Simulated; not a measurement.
**LiAg: response to strain**

LiAg is deformed so: zz strain of +1 %. What stress and forces result, by LAPW, PAW and all-electron datasets made for the crystal?

Computed with an electronic-structure code (DFT LDA, scalar-relativistic, unless a step's input says otherwise).

**1. The structure to begin with**

The structure is cubic, space group Pm-3m (No. 221). Conventional cell: a = 3.168 Å, b = 3.168 Å, c = 3.168 Å, α = 90.00°, β = 90.00°, γ = 90.00°. Li (site symmetry m-3m) has 8 Ag at 2.74 Å as nearest neighbours. Ag (site symmetry m-3m) is surrounded by 8 Li at 2.74 Å.

As a file:

```
CELL_PARAMETERS angstrom
3.16800 0.00000 0.00000
0.00000 3.16800 0.00000
0.00000 0.00000 3.16800
ATOMIC_POSITIONS crystal
Li 0.00000 0.00000 0.00000
Ag 0.50000 0.50000 0.50000
```

Atoms are numbered in the order of the input: Li1, Ag2.

**2. The deformed structure**

Space group Pm-3m before, P4/mmm after.

**3. LAPW, all electrons**

File input.yaml:

```yaml
crystal:
  lattice:
    - [3.168, 0.0, 0.0]
    - [0.0, 3.168, 0.0]
    - [0.0, 0.0, 3.19968]
  atoms:
    - { symbol: Li, position: [0.0, 0.0, 0.0] }
    - { symbol: Ag, position: [0.5, 0.5, 0.5] }
kpoints:
  mp_grid: { grid: [13, 13, 13] }
  band_path:
    path:
      - [0.0, 0.0, 0.0]
      - [0.0, 0.5, 0.0]
      - [0.5, 0.5, 0.0]
      - [0.0, 0.0, 0.0]
      - [0.0, 0.0, 0.5]
      - [0.0, 0.5, 0.5]
      - [0.5, 0.5, 0.5]
      - [0.0, 0.0, 0.5]
      - [0.0, 0.5, 0.0]
    npoints: 5
scf:
  occupations: { method: fermi_dirac, width: 0.05 }
hamiltonian:
  xc: lda
  pseudopotentials: { kind: all_electron, lapw: { basis_error: 0.0005 } }
output:
  forces: true
  stress: true
  eigenvalues: true
```

Run with:

```
$ dft run input.yaml --threads 1 --pin off --max-ram 3072MiB --backend cpu --events-out ev --progress --plain --runs-dir out
```

The program printed, shortened:

```text
LAPW: plane waves up to 7.402 Å⁻¹, error target 5.0e-4 eV per atom; small_component_spin mean_spin; Li in spheres of 1.169 Å, 3 of its electrons in bands, Dirac shells []; Ag in spheres of 1.584 Å, 19 of its electrons in bands, Dirac shells []
[...]
Pseudopotentials: kind: all_electron
Pseudopotential: Li, LAPW, valence charge 3, Koelling and Harmon's equation, gaussian nucleus
Pseudopotential: Ag, LAPW, valence charge 19, Koelling and Harmon's equation, gaussian nucleus
Functional definition: SPW92
[...]
Crystal: 2 atoms, lattice volume = 32.113 Å³
Basis set: ecut = 208.73761195329925 eV, 235 PW (Γ), exchange–correlation at level 2
Bands: 15, of which v1, the nominal top of the filled ones, is band 11 counted from 1 (10 counted from 0)
Symmetry: 16 space group operations
Space group: P4/mmm (ITA 123), of the structure as read, at distance tolerance 3.2e-5 Å
k-points: 196 of 2197
[...]
SCF iter   1: F=—  HF=-144726.664742 eV  |F-HF|=—  |Δ(HF+E_count)|=         —  Δρ=1.88e-2  dr2=1.56e-1  ethr=7.04e-4  ⟨swp⟩=2.7  Hψ=20093  notcnv=0
[...]
SCF iter   8: F=-144726.054987 eV  HF=-144726.054987 eV  |F-HF|=9.60e-10  |Δ(HF+E_count)|=   5.30e-8  Δρ=5.26e-7  dr2=1.37e-10  ethr=1.24e-10  ⟨swp⟩=2.2  Hψ=8107  notcnv=0
[...]
NSCF: frozen V_eff on 41 k-points
SCF converged after 8 iterations
Free energy (F): -144726.054987 eV
[...]
E sigma→0 (E₀):  -144726.052600 eV
Entropy (-TS):   -0.004774 eV (-2.387 meV/atom)
Fermi energy:    10.457040 eV
[...]
--- Forces (eV/Å), atoms counted from 1 ---
  atom   1  Li    -0.00000000    -0.00000000     0.00000000
  atom   2  Ag     0.00000000    -0.00000000     0.00000000
[...]
--- Stress (GPa, compression-positive) ---
       -5.451014       0.000000       0.000000
        0.000000      -5.451014       0.000000
        0.000000       0.000000      -5.522689
  P = ⅓ Tr σ = -5.4749 GPa (-54.749 kbar)
--- Band table (eV; the first three rows and the last of 196) ---
  k-point 0: bands = ["-81.3945", "-44.9263", "-44.9226", "-44.9226", "-34.3299", "4.3921", "5.2031", "5.2201", "6.5866", "6.5866", "6.6082", "16.9863", "17.2595", "17.2595", "21.9744"]
[...]
```

Run time: 24 s. Hardware: 1 thread of Arm Neoverse V2, shared host; peak memory 0.49 GiB.

Result: pressure -5.47 GPa; no gap.

**4. PAW with frozen cores**

File input.yaml:

```yaml
crystal:
  lattice:
    - [3.168, 0.0, 0.0]
    - [0.0, 3.168, 0.0]
    - [0.0, 0.0, 3.19968]
  atoms:
    - { symbol: Li, position: [0.0, 0.0, 0.0] }
    - { symbol: Ag, position: [0.5, 0.5, 0.5] }
kpoints:
  mp_grid: { grid: [13, 13, 13] }
scf:
  occupations: { method: fermi_dirac, width: 0.05 }
hamiltonian:
  xc: lda
  pseudopotentials: { kind: paw }
output:
  forces: true
  stress: true
  eigenvalues: true
  efg: { contact_densities: true }
```

Run with:

```
$ dft run input.yaml --threads 1 --pin off --max-ram 3072MiB --backend cpu --events-out ev --progress --plain --runs-dir out
```

The program printed, shortened:

```text
Ag: output.efg is read without spin–orbit coupling, which moves field gradients at and beside such atoms by some per cent and up to a factor of two; PAW files take it under magnetization.noncollinear and magnetization.spin_orbit
[...]
Pseudopotentials: kind: paw
Pseudopotential: Li, paw, valence charge 3, recommended cutoff 420 eV (normal)
Pseudopotential: Ag, paw, valence charge 19, recommended cutoff 420 eV (normal)
Functional definition: SPW92
[...]
Crystal: 2 atoms, lattice volume = 32.113 Å³
Basis set: ecut = 420 eV, 619 PW (Γ)
Bands: 15, of which v1, the nominal top of the filled ones, is band 11 counted from 1 (10 counted from 0)
Symmetry: 16 space group operations
Space group: P4/mmm (ITA 123), of the structure as read, at distance tolerance 3.2e-5 Å
k-points: 196 of 2197
[...]
--- Forces (eV/Å), atoms counted from 1 ---
  atom   1  Li    -0.00000000     0.00000000     0.00000000
  atom   2  Ag     0.00000000     0.00000000     0.00000000
[...]
--- Stress (GPa, compression-positive) ---
       -5.454638       0.000000       0.000000
        0.000000      -5.454638       0.000000
        0.000000       0.000000      -5.526870
  P = ⅓ Tr σ = -5.4787 GPa (-54.787 kbar)
--- PAW observables at the nuclei: V_zz in 10²¹ V/m², potentials from the cell's mean, atoms counted from 1 ---
  atom   1  Li V_zz =    -0.002914   η = 0.0000   by run symmetry: allowed
            electrostatic potential = -170.541778 V   contact ρ = 91.537265 e/Å³
  atom   2  Ag V_zz =    +0.390381   η = 0.0000   by run symmetry: allowed
            electrostatic potential = -7474.770178 V   contact ρ = 944582.623658 e/Å³
--- Band table (eV; the first three rows and the last of 196) ---
  k-point 0: bands = ["-82.1184", "-45.6436", "-45.6398", "-45.6398", "-34.9983", "3.6950", "4.5087", "4.5256", "5.8905", "5.8905", "5.9121", "16.2909", "16.5641", "16.5641", "21.2709"]
[...]
```

It took 5.2 s on 1 thread of Arm Neoverse V2, shared host; peak memory 0.38 GiB.

This run gives: pressure -5.48 GPa; no gap; Vzz Li1 0 (by symmetry or below 0.004), Ag2 0.39 (η = 0.00) (10²¹ V/m²).

**5. Datasets made for this crystal**

input.yaml, as its differences from that of step 4:

```diff
@@ -14,3 +14,3 @@
   xc: lda
-  pseudopotentials: { kind: paw }
+  pseudopotentials: { kind: all_electron, datasets: crystal }
 output:
```

Run with:

```
$ dft run input.yaml --threads 1 --pin off --max-ram 3072MiB --backend cpu --events-out ev --progress --plain --runs-dir out
```

The program printed, shortened:

```text
[...]
Ag: output.efg is read without spin–orbit coupling, which moves field gradients at and beside such atoms by some per cent and up to a factor of two; PAW files take it under magnetization.noncollinear and magnetization.spin_orbit
[...]
Pseudopotentials: kind: all_electron
Pseudopotential: Li, paw, valence charge 1, recommended cutoff 260 eV (normal), Koelling and Harmon's equation, gaussian nucleus
Pseudopotential: Ag, paw, valence charge 11, recommended cutoff 260 eV (normal), Koelling and Harmon's equation, gaussian nucleus
Functional definition: SPW92
[...]
Crystal: 2 atoms, lattice volume = 32.113 Å³
Basis set: ecut = 260 eV, 305 PW (Γ)
Bands: 10, of which v1, the nominal top of the filled ones, is band 6 counted from 1 (5 counted from 0)
Symmetry: 16 space group operations
Space group: P4/mmm (ITA 123), of the structure as read, at distance tolerance 3.2e-5 Å
[...]
--- Forces (eV/Å), atoms counted from 1 ---
  atom   1  Li    -0.00000000     0.00000000     0.00000000
  atom   2  Ag     0.00000000     0.00000000     0.00000000
[...]
--- Stress (GPa, compression-positive) ---
       -5.449689       0.000000       0.000000
        0.000000      -5.449689       0.000000
        0.000000       0.000000      -5.521297
  P = ⅓ Tr σ = -5.4736 GPa (-54.736 kbar)
--- PAW observables at the nuclei: V_zz in 10²¹ V/m², potentials from the cell's mean, atoms counted from 1 ---
  atom   1  Li V_zz =    -0.003045   η = 0.0000   by run symmetry: allowed
            electrostatic potential = -170.195532 V   contact ρ = 91.543999 e/Å³
  atom   2  Ag V_zz =    +0.396529   η = 0.0000   by run symmetry: allowed
            electrostatic potential = -7470.686152 V   contact ρ = 944563.661560 e/Å³
--- Band table (eV; the first three rows and the last of 196) ---
  k-point 0: bands = ["4.3920", "5.2029", "5.2199", "6.5865", "6.5865", "6.6081", "16.9863", "17.2595"]
[...]
```

It took 9.6 s on 1 thread of Arm Neoverse V2, shared host; peak memory 0.46 GiB.

This run gives: pressure -5.47 GPa; no gap; Vzz Li1 0 (by symmetry or below 0.004), Ag2 0.40 (η = 0.00) (10²¹ V/m²).

**6. Side by side**

Stress (GPa, compression positive):

| method | xx | yy | zz | yz | xz | xy |
| --- | --- | --- | --- | --- | --- | --- |
| LAPW | -5.45 | -5.45 | -5.52 | 0.00 | 0.00 | 0.00 |
| PAW | -5.45 | -5.45 | -5.53 | 0.00 | 0.00 | 0.00 |
| crystal datasets | -5.45 | -5.45 | -5.52 | 0.00 | 0.00 | 0.00 |

```
          method  pressure (GPa)  Vzz Ag2 (10²¹ V/m²)  SCF cycles, all passes
            LAPW           -5.47                    –                       8
             PAW           -5.48                 0.39                       6
crystal datasets           -5.47                 0.40                       7
```

**7. Results**

```
                                 quantity                                              value
                                 pressure  LAPW -5.47, PAW -5.48, crystal datasets -5.47 GPa
largest shear or deviatoric stress (LAPW)                                           0.05 GPa
```

The largest part of the stress beyond the pressure is 0.05 GPa in size, in the zz component; the atoms are carried along and not relaxed. No run of the undeformed cell stands beside it, so the pressure holds what the given cell had before the change. PAW: stress within 0.01 GPa of LAPW. Crystal datasets: stress within 0.01 GPa of LAPW.
